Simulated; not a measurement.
**AsHO (triplet): wB97M-V, B2PLYP over vertical spin and charge gaps, def2-QZVPP**

How well do these functionals follow the top wave-function level for AsHO (triplet) over vertical spin and charge gaps?

Method: def2-QZVPP, all electrons in the functionals, frozen cores in the correlation of double hybrids and RPA; program: unnamed code, Gaussian basis.

The runs, in order: wB97M-V, B2PLYP, at charge 0, triplet; charge 0, singlet; charge 0, quintet; charge 1, doublet; charge 1, quartet.

10 further runs of the same task are left out: 10 set aside as unsound or not needed.

## (1) What is computed

The geometry is a PBE0/def2-TZVP stationary point (not a proven minimum). No spin-orbit coupling is included. The filled d shell of As may be among the frozen orbitals whatever the setting's name suggests; the logs give the count.

3 atoms, charge 0, spin multiplicity 3.

Atoms are counted from 1 here; the program's logs count them from 0.

Bond lengths: O1–As2 1.783 Å, O1–H3 0.962 Å. Angles: As2–O1–H3 112.3°.

Geometry (Å):

```xyz
3
AsHO
O     0.0000    0.1082    1.4447
As    0.0000   -0.0130   -0.3337
H     0.0000   -0.7555    1.8689
```

No dispersion term is added; wB97M-V holds VV10 nonlocal correlation.

The geometry shown and the zero of energy belong to the point charge 0, triplet. The yardstick, RCCSD(T), and other wave-function levels (R restricted, U unrestricted, valence and pair active spaces) come from earlier runs.

## (2) wB97M-V, charge 0, triplet

Contents of in.yaml:

```yaml
crystal:
  periodic: [false, false, false]
  atoms:
    - {symbol: O, position_ang: [0.000000, 0.108243, 1.444740]}
    - {symbol: As, position_ang: [0.000000, -0.012952, -0.333665]}
    - {symbol: H, position_ang: [0.000000, -0.755462, 1.868932]}
basis:
  gaussian: {orbitals: "def2-QZVPP.json"}
magnetization: {spin_polarized: true, initial_magnetization: 2}
hamiltonian: {xc: {name: wB97M-V}}
output: {orbitals: {seedname: orbitals}}
```

On the command line:

```sh
$ dft run in.yaml --threads 1 --pin off --events-out ev --progress --plain --max-ram 2393MiB
```

Output:

```text
Functional definition: wB97M-V
  name "wB97M-V"
  cite "Mardirossian & Head-Gordon, J. Chem. Phys. 144, 214110 (2016) doi:10.1063/1.4952647"
  cite "Becke, J. Chem. Phys. 107, 8554 (1997) doi:10.1063/1.475007"
  cite "Vydrov & Van Voorhis, J. Chem. Phys. 133, 244103 (2010) doi:10.1063/1.3521275"
  # Of w^i u^j: cxij and so on, Table III.
  parameter omega = 0.3/bohr
  parameter cx = 0.15
  parameter cx01 = 1.007
  parameter cx10 = 0.259
  parameter css00 = 0.443
  parameter css04 = -1.437
  parameter css10 = -4.535
  parameter css20 = -3.390
  parameter css43 = 4.278
  parameter cos00 = 1.000
  parameter cos10 = 1.358
  parameter cos20 = 2.924
  parameter cos21 = -8.812
  parameter cos60 = -1.390
  parameter cos61 = 9.142
  parameter b = 6.0
  parameter c = 0.01
  gx(w, u) = 1 - cx + cx01*u + cx10*w
  gss(w, u) = css00 + css04*u^4 + css10*w + css20*w^2 + css43*w^4*u^3
  gos(w, u) = cos00 + cos10*w + (cos20 + cos21*u)*w^2 + (cos60 + cos61*u)*w^6
  exchange = spin_sum(e_x_unif_sr(omega)*gx(b97_w, b97_u_x)) + cx*exact_x_sr(omega) + exact_x_lr(omega)
  correlation = spin_sum(e_c_pw_mod_same_spin*gss(b97_w, b97_u_same))
      + integral(e_c_pw_mod_opposite_spin*gos(b97_w_opposite, b97_u_opposite)) + vv10(b, c)
763 factors; their error is unknown
144 factors; integrals over basis functions are off by at most 4.0e-5 eV
mean field evaluation 1: about -62898.5126 eV, gradient 3.3e1 eV
mean field evaluation 2: about -62894.8910 eV, gradient 4.6e1 eV
mean field evaluation 4: about -62901.9134 eV, gradient 8.2e-1 eV
mean field evaluation 8: about -62901.9177 eV, gradient 6.4e-2 eV
mean field evaluation 16: about -62901.9997 eV, gradient 2.4e-4 eV
mean field -62901.99966435 eV, -2311.6058511581 hartree, gradient 8.8e-5 eV, S^2 2.004286; 0 other end points of the search recorded, 0 dependent functions left out
reference -62901.99969736 eV, -2311.6058523713 hartree; 22, 20 occupied and 154, 156 virtual orbitals, 763 factors
Total energy: -62901.99969736 eV, -2311.6058523713 hartree
```

Run time: 19 s. Hardware: 1 thread of Arm Neoverse V1, shared host; peak memory 0.45 GiB.

From the report: ⟨S²⟩ of the determinant 2.004 (pure triplet: 2.00).

## (3) wB97M-V, charge 0, singlet

Changes to in.yaml since step 2:

```diff
@@ -8,3 +8,3 @@
   gaussian: {orbitals: "def2-QZVPP.json"}
-magnetization: {spin_polarized: true, initial_magnetization: 2}
+magnetization: {spin_polarized: true, initial_magnetization: 0}
 hamiltonian: {xc: {name: wB97M-V}}
```

The command is unchanged.

Output:

```text
Functional definition: wB97M-V
  name "wB97M-V"
  cite "Mardirossian & Head-Gordon, J. Chem. Phys. 144, 214110 (2016) doi:10.1063/1.4952647"
  cite "Becke, J. Chem. Phys. 107, 8554 (1997) doi:10.1063/1.475007"
  cite "Vydrov & Van Voorhis, J. Chem. Phys. 133, 244103 (2010) doi:10.1063/1.3521275"
  # Of w^i u^j: cxij and so on, Table III.
  parameter omega = 0.3/bohr
  parameter cx = 0.15
  parameter cx01 = 1.007
  parameter cx10 = 0.259
  parameter css00 = 0.443
  parameter css04 = -1.437
  parameter css10 = -4.535
  parameter css20 = -3.390
  parameter css43 = 4.278
  parameter cos00 = 1.000
  parameter cos10 = 1.358
  parameter cos20 = 2.924
  parameter cos21 = -8.812
  parameter cos60 = -1.390
  parameter cos61 = 9.142
  parameter b = 6.0
  parameter c = 0.01
  gx(w, u) = 1 - cx + cx01*u + cx10*w
  gss(w, u) = css00 + css04*u^4 + css10*w + css20*w^2 + css43*w^4*u^3
  gos(w, u) = cos00 + cos10*w + (cos20 + cos21*u)*w^2 + (cos60 + cos61*u)*w^6
  exchange = spin_sum(e_x_unif_sr(omega)*gx(b97_w, b97_u_x)) + cx*exact_x_sr(omega) + exact_x_lr(omega)
  correlation = spin_sum(e_c_pw_mod_same_spin*gss(b97_w, b97_u_same))
      + integral(e_c_pw_mod_opposite_spin*gos(b97_w_opposite, b97_u_opposite)) + vv10(b, c)
763 factors; their error is unknown
144 factors; integrals over basis functions are off by at most 4.0e-5 eV
mean field evaluation 1: about -62897.7589 eV, gradient 3.2e1 eV
mean field evaluation 2: about -62892.7165 eV, gradient 5.0e1 eV
mean field evaluation 4: about -62901.1488 eV, gradient 8.5e-1 eV
mean field evaluation 8: about -62901.2326 eV, gradient 3.1e-2 eV
mean field evaluation 16: about -62901.2326 eV, gradient 1.9e-4 eV
mean field evaluation 32: about -62897.7589 eV, gradient 3.2e1 eV
mean field -62901.72613951 eV, -2311.5957993056 hartree, gradient 3.8e-6 eV, S^2 0.956887; 6 other end points of the search recorded, 0 dependent functions left out
reference -62901.72617287 eV, -2311.5958005317 hartree; 21, 21 occupied and 155, 155 virtual orbitals, 763 factors
Total energy: -62901.72617287 eV, -2311.5958005317 hartree
```

It took 88 s on 1 thread of Arm Neoverse V1, shared host; peak memory 0.63 GiB.

From the report: ⟨S²⟩ of the determinant 0.957 (pure singlet: 0.00). The determinant is far from a pure spin state, so its energy mixes those of several spin states (harmless only where they are near-degenerate, as at dissociation).

From charge 0, triplet: +6.3 kcal/mol.

## (4) wB97M-V, charge 0, quintet

Changes to in.yaml since step 3:

```diff
@@ -8,3 +8,3 @@
   gaussian: {orbitals: "def2-QZVPP.json"}
-magnetization: {spin_polarized: true, initial_magnetization: 0}
+magnetization: {spin_polarized: true, initial_magnetization: 4}
 hamiltonian: {xc: {name: wB97M-V}}
```

Launched as before.

Output:

```text
Functional definition: wB97M-V
  name "wB97M-V"
  cite "Mardirossian & Head-Gordon, J. Chem. Phys. 144, 214110 (2016) doi:10.1063/1.4952647"
  cite "Becke, J. Chem. Phys. 107, 8554 (1997) doi:10.1063/1.475007"
  cite "Vydrov & Van Voorhis, J. Chem. Phys. 133, 244103 (2010) doi:10.1063/1.3521275"
  # Of w^i u^j: cxij and so on, Table III.
  parameter omega = 0.3/bohr
  parameter cx = 0.15
  parameter cx01 = 1.007
  parameter cx10 = 0.259
  parameter css00 = 0.443
  parameter css04 = -1.437
  parameter css10 = -4.535
  parameter css20 = -3.390
  parameter css43 = 4.278
  parameter cos00 = 1.000
  parameter cos10 = 1.358
  parameter cos20 = 2.924
  parameter cos21 = -8.812
  parameter cos60 = -1.390
  parameter cos61 = 9.142
  parameter b = 6.0
  parameter c = 0.01
  gx(w, u) = 1 - cx + cx01*u + cx10*w
  gss(w, u) = css00 + css04*u^4 + css10*w + css20*w^2 + css43*w^4*u^3
  gos(w, u) = cos00 + cos10*w + (cos20 + cos21*u)*w^2 + (cos60 + cos61*u)*w^6
  exchange = spin_sum(e_x_unif_sr(omega)*gx(b97_w, b97_u_x)) + cx*exact_x_sr(omega) + exact_x_lr(omega)
  correlation = spin_sum(e_c_pw_mod_same_spin*gss(b97_w, b97_u_same))
      + integral(e_c_pw_mod_opposite_spin*gos(b97_w_opposite, b97_u_opposite)) + vv10(b, c)
763 factors; their error is unknown
144 factors; integrals over basis functions are off by at most 4.0e-5 eV
mean field evaluation 1: about -62893.3010 eV, gradient 2.3e1 eV
mean field evaluation 2: about -62892.6207 eV, gradient 2.8e1 eV
mean field evaluation 4: about -62895.1167 eV, gradient 7.3e-1 eV
mean field evaluation 8: about -62895.2114 eV, gradient 1.7e-1 eV
mean field evaluation 16: about -62895.2118 eV, gradient 5.1e-4 eV
mean field -62895.21180022 eV, -2311.3564017524 hartree, gradient 6.1e-6 eV, S^2 6.005117; 1 other end points of the search recorded, 0 dependent functions left out
reference -62895.21183288 eV, -2311.3564029524 hartree; 23, 19 occupied and 153, 157 virtual orbitals, 763 factors
Total energy: -62895.21183288 eV, -2311.3564029524 hartree
```

Run time: 51 s. Hardware: 1 thread of Arm Neoverse V1, shared host; peak memory 0.64 GiB.

From the report: ⟨S²⟩ of the determinant 6.005 (pure quintet: 6.00).

From charge 0, triplet: +156.5 kcal/mol.

## (5) wB97M-V, charge 1, doublet

Changes to in.yaml since step 4:

```diff
@@ -8,3 +8,4 @@
   gaussian: {orbitals: "def2-QZVPP.json"}
-magnetization: {spin_polarized: true, initial_magnetization: 4}
+total_charge: 1
+magnetization: {spin_polarized: true, initial_magnetization: 1}
 hamiltonian: {xc: {name: wB97M-V}}
```

The command is unchanged.

Output:

```text
Functional definition: wB97M-V
  name "wB97M-V"
  cite "Mardirossian & Head-Gordon, J. Chem. Phys. 144, 214110 (2016) doi:10.1063/1.4952647"
  cite "Becke, J. Chem. Phys. 107, 8554 (1997) doi:10.1063/1.475007"
  cite "Vydrov & Van Voorhis, J. Chem. Phys. 133, 244103 (2010) doi:10.1063/1.3521275"
  # Of w^i u^j: cxij and so on, Table III.
  parameter omega = 0.3/bohr
  parameter cx = 0.15
  parameter cx01 = 1.007
  parameter cx10 = 0.259
  parameter css00 = 0.443
  parameter css04 = -1.437
  parameter css10 = -4.535
  parameter css20 = -3.390
  parameter css43 = 4.278
  parameter cos00 = 1.000
  parameter cos10 = 1.358
  parameter cos20 = 2.924
  parameter cos21 = -8.812
  parameter cos60 = -1.390
  parameter cos61 = 9.142
  parameter b = 6.0
  parameter c = 0.01
  gx(w, u) = 1 - cx + cx01*u + cx10*w
  gss(w, u) = css00 + css04*u^4 + css10*w + css20*w^2 + css43*w^4*u^3
  gos(w, u) = cos00 + cos10*w + (cos20 + cos21*u)*w^2 + (cos60 + cos61*u)*w^6
  exchange = spin_sum(e_x_unif_sr(omega)*gx(b97_w, b97_u_x)) + cx*exact_x_sr(omega) + exact_x_lr(omega)
  correlation = spin_sum(e_c_pw_mod_same_spin*gss(b97_w, b97_u_same))
      + integral(e_c_pw_mod_opposite_spin*gos(b97_w_opposite, b97_u_opposite)) + vv10(b, c)
763 factors; their error is unknown
144 factors; integrals over basis functions are off by at most 4.0e-5 eV
mean field evaluation 1: about -62877.3595 eV, gradient 6.9e1 eV
mean field evaluation 2: about -62800.1843 eV, gradient 1.3e2 eV
mean field evaluation 4: about -62893.2904 eV, gradient 6.8e0 eV
mean field evaluation 8: about -62893.3772 eV, gradient 6.7e-2 eV
mean field evaluation 16: about -62893.4591 eV, gradient 2.2e-3 eV
mean field -62893.45913597 eV, -2311.2919925291 hartree, gradient 2.5e-5 eV, S^2 0.753777; 1 other end points of the search recorded, 0 dependent functions left out
reference -62893.45917141 eV, -2311.2919938317 hartree; 21, 20 occupied and 155, 156 virtual orbitals, 763 factors
Total energy: -62893.45917141 eV, -2311.2919938317 hartree
```

Run time: 48 s. Hardware: 1 thread of Arm Neoverse V1, shared host; peak memory 0.63 GiB.

From the report: ⟨S²⟩ of the determinant 0.754 (pure doublet: 0.75).

From charge 0, triplet: +196.9 kcal/mol.

## (6) wB97M-V, charge 1, quartet

Changes to in.yaml since step 5:

```diff
@@ -9,3 +9,3 @@
 total_charge: 1
-magnetization: {spin_polarized: true, initial_magnetization: 1}
+magnetization: {spin_polarized: true, initial_magnetization: 3}
 hamiltonian: {xc: {name: wB97M-V}}
```

Launched as before.

Output:

```text
Functional definition: wB97M-V
  name "wB97M-V"
  cite "Mardirossian & Head-Gordon, J. Chem. Phys. 144, 214110 (2016) doi:10.1063/1.4952647"
  cite "Becke, J. Chem. Phys. 107, 8554 (1997) doi:10.1063/1.475007"
  cite "Vydrov & Van Voorhis, J. Chem. Phys. 133, 244103 (2010) doi:10.1063/1.3521275"
  # Of w^i u^j: cxij and so on, Table III.
  parameter omega = 0.3/bohr
  parameter cx = 0.15
  parameter cx01 = 1.007
  parameter cx10 = 0.259
  parameter css00 = 0.443
  parameter css04 = -1.437
  parameter css10 = -4.535
  parameter css20 = -3.390
  parameter css43 = 4.278
  parameter cos00 = 1.000
  parameter cos10 = 1.358
  parameter cos20 = 2.924
  parameter cos21 = -8.812
  parameter cos60 = -1.390
  parameter cos61 = 9.142
  parameter b = 6.0
  parameter c = 0.01
  gx(w, u) = 1 - cx + cx01*u + cx10*w
  gss(w, u) = css00 + css04*u^4 + css10*w + css20*w^2 + css43*w^4*u^3
  gos(w, u) = cos00 + cos10*w + (cos20 + cos21*u)*w^2 + (cos60 + cos61*u)*w^6
  exchange = spin_sum(e_x_unif_sr(omega)*gx(b97_w, b97_u_x)) + cx*exact_x_sr(omega) + exact_x_lr(omega)
  correlation = spin_sum(e_c_pw_mod_same_spin*gss(b97_w, b97_u_same))
      + integral(e_c_pw_mod_opposite_spin*gos(b97_w_opposite, b97_u_opposite)) + vv10(b, c)
763 factors; their error is unknown
144 factors; integrals over basis functions are off by at most 4.0e-5 eV
mean field evaluation 1: about -62875.7658 eV, gradient 6.3e1 eV
mean field evaluation 2: about -62840.8030 eV, gradient 1.1e2 eV
mean field evaluation 4: about -62889.3869 eV, gradient 5.3e0 eV
mean field evaluation 8: about -62889.5184 eV, gradient 2.9e-1 eV
mean field evaluation 16: about -62889.6035 eV, gradient 2.0e-3 eV
mean field evaluation 32: about -62889.5979 eV, gradient 7.5e-1 eV
mean field -62889.60350955 eV, -2311.1503008716 hartree, gradient 6.1e-6 eV, S^2 3.758189; 1 other end points of the search recorded, 0 dependent functions left out
reference -62889.60354371 eV, -2311.1503021270 hartree; 22, 19 occupied and 154, 157 virtual orbitals, 763 factors
Total energy: -62889.60354371 eV, -2311.1503021270 hartree
```

It took 60 s on 1 thread of Arm Neoverse V1, shared host; peak memory 0.63 GiB.

From the report: ⟨S²⟩ of the determinant 3.758 (pure quartet: 3.75).

From charge 0, triplet: +285.9 kcal/mol.

(Part 1 of 2 ends here.)
